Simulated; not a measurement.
# TiSi2: relaxation and properties

This session takes TiSi2 and sets out to relax cell and atoms, compute bands, density of states and charges and compare with the cell as listed.

Computed with an electronic-structure code (DFT PBE, scalar-relativistic, plane waves, PAW, unless a step's input says otherwise).

1 further run of the same task is left out (it didn't finish).

### Step 1. The starting structure

It takes space group Fddd (No. 70, orthorhombic). Conventional cell: a = 4.773 Å, b = 8.236 Å, c = 8.523 Å, α = 90.00°, β = 90.00°, γ = 90.00°. Ti (site symmetry 222) has 10 Si at 2.54 to 2.75 Å as nearest neighbours. Si (site symmetry 2) has 5 Ti at 2.54 to 2.75 Å and 5 Si at 2.54 to 2.75 Å as nearest neighbours.

Coordinates:

```cif
data_structure
_symmetry_space_group_name_H-M 'Fddd:1'
_symmetry_Int_Tables_number 70
_cell_length_a 4.7730
_cell_length_b 8.2360
_cell_length_c 8.5230
_cell_angle_alpha 90.000
_cell_angle_beta 90.000
_cell_angle_gamma 90.000
_cell_volume 335.04
loop_
_atom_site_label
_atom_site_type_symbol
_atom_site_symmetry_multiplicity
_atom_site_Wyckoff_symbol
_atom_site_fract_x
_atom_site_fract_y
_atom_site_fract_z
_atom_site_occupancy
Ti1 Ti 8 b 0.75000 0.25000 0.25000 1
Si1 Si 16 f 0.75000 0.58300 0.25000 1
```

Source of the structure: the Crystallography Open Database.

### Step 2. Probe: one point at the start

Input file input.yaml:

```yaml
crystal:
  lattice:
    - [0.0, 4.118, 4.2615]
    - [2.3865, 0.0, 4.2615]
    - [2.3865, 4.118, 0.0]
  atoms:
    - { symbol: Ti, position: [0.75, 0.75, 0.75] }
    - { symbol: Ti, position: [0.5, 0.5, 0.5] }
    - { symbol: Si, position: [0.083, 0.417, 0.083] }
    - { symbol: Si, position: [0.417, 0.083, 0.417] }
    - { symbol: Si, position: [0.167, 0.833, 0.167] }
    - { symbol: Si, position: [0.833, 0.167, 0.833] }
basis:
  ecutwfc: 420
kpoints:
  mp_grid: { grid: [6, 6, 6] }
hamiltonian:
  xc: pbe
scf:
  occupations: { method: gaussian, width: 0.1 }
output:
  forces: true
  stress: true
  eigenvalues: true
```

Launch:

```console
> dft run input.yaml --threads 1 --pin off --max-ram 2560MiB --backend cpu --events-out ev --progress --plain --runs-dir out
```

What it wrote, shortened:

```text
Warning: RAYON_NUM_THREADS=1 ignored (pool sized by the plan → 1); use --threads N
[...]
Pseudopotentials: kind: paw
Pseudopotential: Ti, paw, valence charge 12, recommended cutoff 420 eV (normal), Ti.paw
Pseudopotential: Si, paw, valence charge 4, recommended cutoff 420 eV (normal), Si.paw
Functional definition: PBE
[...]
Crystal: 6 atoms, lattice volume = 83.761 Å³
Basis set: ecut = 420 eV, 1617 PW (Γ), exchange–correlation on 80×72×64 points (8 copies of the dense FFT grid, shifted against one another)
Bands: 26, of which v1, the nominal top of the filled ones, is band 20 counted from 1 (19 counted from 0)
Symmetry: 8 space group operations
Space group: Fddd (ITA 70), of the structure as read, at distance tolerance 4.4e-5 Å
[...]
SCF converged after 6 iterations
Free energy (F): -7545.934791 eV
[...]
E sigma→0 (E₀):  -7545.930178 eV
Entropy (-TS):   -0.009227 eV (-1.538 meV/atom)
Fermi energy:    12.746128 eV
[...]
--- Forces (eV/Å), atoms counted from 1 ---
  atom   1  Ti    -0.00000000     0.00000000     0.00000000
  atom   2  Ti     0.00000000     0.00000000     0.00000000
  atom   3  Si     0.00000000     0.16681222     0.00000000
  atom   4  Si     0.00000000    -0.16681222     0.00000000
  atom   5  Si     0.00000000    -0.16681222     0.00000000
  atom   6  Si     0.00000000     0.16681222     0.00000000
[...]
--- Stress (GPa, compression-positive) ---
        3.149767       0.000000       0.000000
        0.000000       2.263475       0.000000
        0.000000       0.000000       1.341964
  P = ⅓ Tr σ = 2.2517 GPa (22.517 kbar)
--- Band table (eV; the first three rows and the last of 46) ---
[... band rows left out ...]
[...]
```

It took 5.1 s on 1 thread of Arm Neoverse V2, shared host; peak memory 0.38 GiB.

Read-out: pressure 2.3 GPa, largest force 0.17 eV/Å, gap on this mesh none (metal). The gap decides the next run's mesh: 10×10×10 points.

(Continued in part 2 of 4.)
